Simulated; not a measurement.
# CH3F3MoOS: reading failed and doubtful runs

3 inputs were typed for CH3F3MoOS. Each is run as it stands; the log then has to tell whether the result can be used.

The runs use an electronic-structure code, Gaussian basis; the settings change from run to run.

1 further run of the same task is left out (for a known fault of the program). Runs told in other sessions of the task aren't counted.

## 1. The molecule

The structure was relaxed beforehand with PBE0-D4 in a triple-zeta def2 set. Mo takes a core potential in def2 sets; no spin-orbit term is included.

SMILES `C[O][Mo]([F])([F])([F])=[S]`, 10 atoms, charge 0, spin multiplicity 1.

Atoms are counted from 1 here; the program's logs count them from 0.

Bond lengths: C1–O2 1.401 Å, C1–H8 1.091 Å, C1–H9 1.095 Å, C1–H10 1.094 Å, O2–Mo3 1.826 Å, Mo3–F4 1.863 Å, Mo3–F5 1.844 Å, Mo3–F6 1.848 Å, Mo3–S7 2.075 Å. Angles: O2–C1–H8 108.5°, O2–C1–H9 109.2°, O2–C1–H10 110.1°, H8–C1–H9 109.8°, H8–C1–H10 109.5°, H9–C1–H10 109.8°, C1–O2–Mo3 137.2°, O2–Mo3–F4 85.0°, O2–Mo3–F5 149.6°, O2–Mo3–F6 90.3°, O2–Mo3–S7 104.8°, F4–Mo3–F5 82.5°, F4–Mo3–F6 146.5°, F4–Mo3–S7 107.1°, F5–Mo3–F6 85.1°, F5–Mo3–S7 105.4°, F6–Mo3–S7 106.2°.

## 2. Attempt 1

Input file in.yaml:

```yaml
crystal:
  periodic: [true, true, true]
  atoms:
    - {symbol: C, position_ang: [0.294485, -1.686528, 0.209364]}
    - {symbol: O, position_ang: [0.687004, -0.344213, 0.131848]}
    - {symbol: Mo, position_ang: [-0.119126, 1.274160, -0.122308]}
    - {symbol: F, position_ang: [-1.078090, 0.404480, -1.462498]}
    - {symbol: F, position_ang: [-1.632767, 2.324689, -0.054942]}
    - {symbol: F, position_ang: [0.020842, 1.637144, 1.684773]}
    - {symbol: S, position_ang: [1.318064, 2.440215, -1.061163]}
    - {symbol: H, position_ang: [1.170376, -2.313399, 0.032779]}
    - {symbol: H, position_ang: [-0.463499, -1.885046, -0.555220]}
    - {symbol: H, position_ang: [-0.114190, -1.902602, 1.200366]}
basis:
  gaussian: {orbitals: def2-mTZVPP}
magnetization: {spin_polarized: true, initial_magnetization: 0}
hamiltonian: {xc: {name: B2PLYP}}
```

The run is started by

```sh
dft run in.yaml --threads 4 --pin off --events-out ev --progress --plain --max-ram 11315MiB
```

Standard output:

```text
Error: YAML parse error: error: line 2 column 3: crystal: missing field `lattice` (a structure is typed as `lattice` and `atoms`, a molecule's as `atoms` in Å alone, or read from a run's directory, `checkpoint`)
 --> <input>:2:3
  |
1 | crystal:
2 |   periodic: [true, true, true]
  |   ^ crystal: missing field `lattice` (a structure is typed as `lattice` and `atoms`, a molecule's as `atoms` in Å alone, or read from a run's directory, `checkpoint`)
3 |   atoms:
4 |     - {symbol: C, position_ang: [0.294485, -1.686528, 0.209364]}
  |
```

Run time: 0.05 s. Hardware: 4 threads of Arm Neoverse V2, shared host.

**Diagnosis.** The program refused the input. The molecule is marked periodic without a cell. Cure: set periodic to false, or give a lattice.

## 3. Attempt 2

Input file in.yaml:

```yaml
crystal:
  periodic: [false, false, false]
  atoms:
    - {symbol: C, position_ang: [0.199921, -1.756533, 0.084183]}
    - {symbol: O, position_ang: [0.684996, -0.431152, 0.166088]}
    - {symbol: Mo, position_ang: [-0.099572, 1.279293, -0.165109]}
    - {symbol: F, position_ang: [-1.088196, 0.301295, -1.409828]}
    - {symbol: F, position_ang: [-1.619992, 2.303173, -0.111035]}
    - {symbol: F, position_ang: [0.056505, 1.704927, 1.641782]}
    - {symbol: S, position_ang: [1.370321, 2.548809, -0.990071]}
    - {symbol: H, position_ang: [1.148889, -2.356520, 0.064813]}
    - {symbol: H, position_ang: [-0.459653, -1.899056, -0.549334]}
    - {symbol: H, position_ang: [-0.194619, -1.731820, 1.237853]}
basis:
  gaussian: {orbitals: def2-TZVP}
hamiltonian: {xc: {name: PBEsol}, dispersion: d3bj}
outputs: {forces: true}
output: {forces: true}
```

The command is unchanged.

Standard output:

```text
Error: YAML parse error: error: line 17 column 1: unknown field `outputs`, expected one of crystal, accuracy, basis, kpoints, hamiltonian, magnetization, projection, total_charge, correlation, batch, efield, external_charges, scf, relax, neb, saddle, md, ramp, phonons, dielectric, real_time, elastic, magnetic_configurations, gw, evaluate, workflow, output, checkpoint, execution
  --> <input>:17:1
   |
15 |   gaussian: {orbitals: def2-TZVP}
16 | hamiltonian: {xc: {name: PBEsol}, dispersion: d3bj}
17 | outputs: {forces: true}
   | ^ unknown field `outputs`, expected one of crystal, accuracy, basis, kpoints, hamiltonian, magnetization, projection, total_charge, correlation, batch, efield, external_charges, scf, relax, neb, saddle, md, ramp, phonons, dielectric, real_time, elastic, magnetic_configurations, gw, evaluate, workflow, output, checkpoint, execution
18 | output: {forces: true}
   |
```

Run time: 0.05 s. Hardware: 4 threads of Arm Neoverse V2, shared host.

Diagnosis: Refused before any calculation. The input holds a key that doesn't belong there. Its coordinates are also moved off the relaxed structure (shortest distance 0.93 Å, against 1.09 Å), and have to be restored too. 

## 4. Attempt 3

Input file in.yaml:

```yaml
crystal:
  periodic: [false, false, false]
  atoms:
    - {symbol: C, position_ang: [0.647866, -3.710362, 0.460601]}
    - {symbol: O, position_ang: [1.511409, -0.757269, 0.290067]}
    - {symbol: Mo, position_ang: [-0.262077, 2.803151, -0.269078]}
    - {symbol: F, position_ang: [-2.371798, 0.889857, -3.217495]}
    - {symbol: F, position_ang: [-3.592088, 5.114315, -0.120872]}
    - {symbol: F, position_ang: [0.045852, 3.601717, 3.706501]}
    - {symbol: S, position_ang: [2.899741, 5.368473, -2.334558]}
    - {symbol: H, position_ang: [2.574828, -5.089477, 0.072115]}
    - {symbol: H, position_ang: [-1.019697, -4.147100, -1.221485]}
    - {symbol: H, position_ang: [-0.251218, -4.185724, 2.640805]}
basis:
  gaussian: {orbitals: def2-mTZVP}
hamiltonian: {xc: {name: BLYP}}
output: {forces: true}
```

The command is unchanged.

Standard output, cut to the lines that bear on the results:

```text
Functional definition: BLYP
  name "BLYP"
  cite "Becke, Phys. Rev. A 38, 3098 (1988) doi:10.1103/PhysRevA.38.3098"
  cite "Lee, Yang & Parr, Phys. Rev. B 37, 785 (1988) doi:10.1103/PhysRevB.37.785"
[...]
1418 factors; their error is unknown
[...]
mean field -23941.51428203 eV, -879.8344217233 hartree, gradient 1.5e-7 eV, S^2 0.000000; 10 other end points of the search recorded, 0 dependent functions left out
[...]
reference -23941.51492892 eV, -879.8344454963 hartree; 37, 37 occupied and 127, 127 virtual orbitals, 1418 factors
Total energy: -23941.51492892 eV, -879.8344454963 hartree
Atom 0 at     0.647866    -3.710362     0.460601 Å, force    -0.302875    -0.978946     0.032302 eV/Å
Atom 1 at     1.511409    -0.757269     0.290067 Å, force    -0.449797    -0.318832    -0.034960 eV/Å
Atom 2 at    -0.262077     2.803151    -0.269078 Å, force    -0.181319    -0.033743     0.056270 eV/Å
Atom 3 at    -2.371798     0.889857    -3.217495 Å, force     0.340089     0.260700     0.420174 eV/Å
Atom 4 at    -3.592088     5.114315    -0.120872 Å, force     0.523397    -0.340687    -0.031805 eV/Å
Atom 5 at     0.045852     3.601717     3.706501 Å, force    -0.014630    -0.131896    -0.625781 eV/Å
Atom 6 at     2.899741     5.368473    -2.334558 Å, force    -0.420958    -0.346165     0.277650 eV/Å
Atom 7 at     2.574828    -5.089477     0.072115 Å, force    -1.395589     1.094193     0.283601 eV/Å
Atom 8 at    -1.019697    -4.147100    -1.221485 Å, force     1.224567     0.380891     1.211421 eV/Å
Atom 9 at    -0.251218    -4.185724     2.640805 Å, force     0.677115     0.414486    -1.588871 eV/Å
Dipole moment:     1.389999    -1.515743    -0.292546 e Å
```

Wall time 29 s (4 threads of Arm Neoverse V2, shared host).

What is wrong: The run converged, but a converged run isn't a right one. The geometry is stretched to more than twice its size. The shortest distance is 2.40 Å (C1–H8), against 1.09 Å in the relaxed molecule. Its energy is no property of the relaxed molecule. Fix: use the relaxed coordinates.

## 5. Summary

```csv
attempt,level,ended,cause,time
1,B2PLYP/def2-mTZVPP,refused,the molecule is marked periodic without a cell,0.05 s
2,PBEsol/def2-TZVP,refused,the input holds a key that doesn't belong there,0.05 s
3,BLYP/def2-mTZVP,converged,the geometry is stretched to more than twice its size,29 s
```

**Reading.** 2 refused, 1 converged. A refusal costs next to no computing time. The dangerous case is the input that converges on a wrong geometry, charge, spin, basis or grid: often only a look at the input shows it.
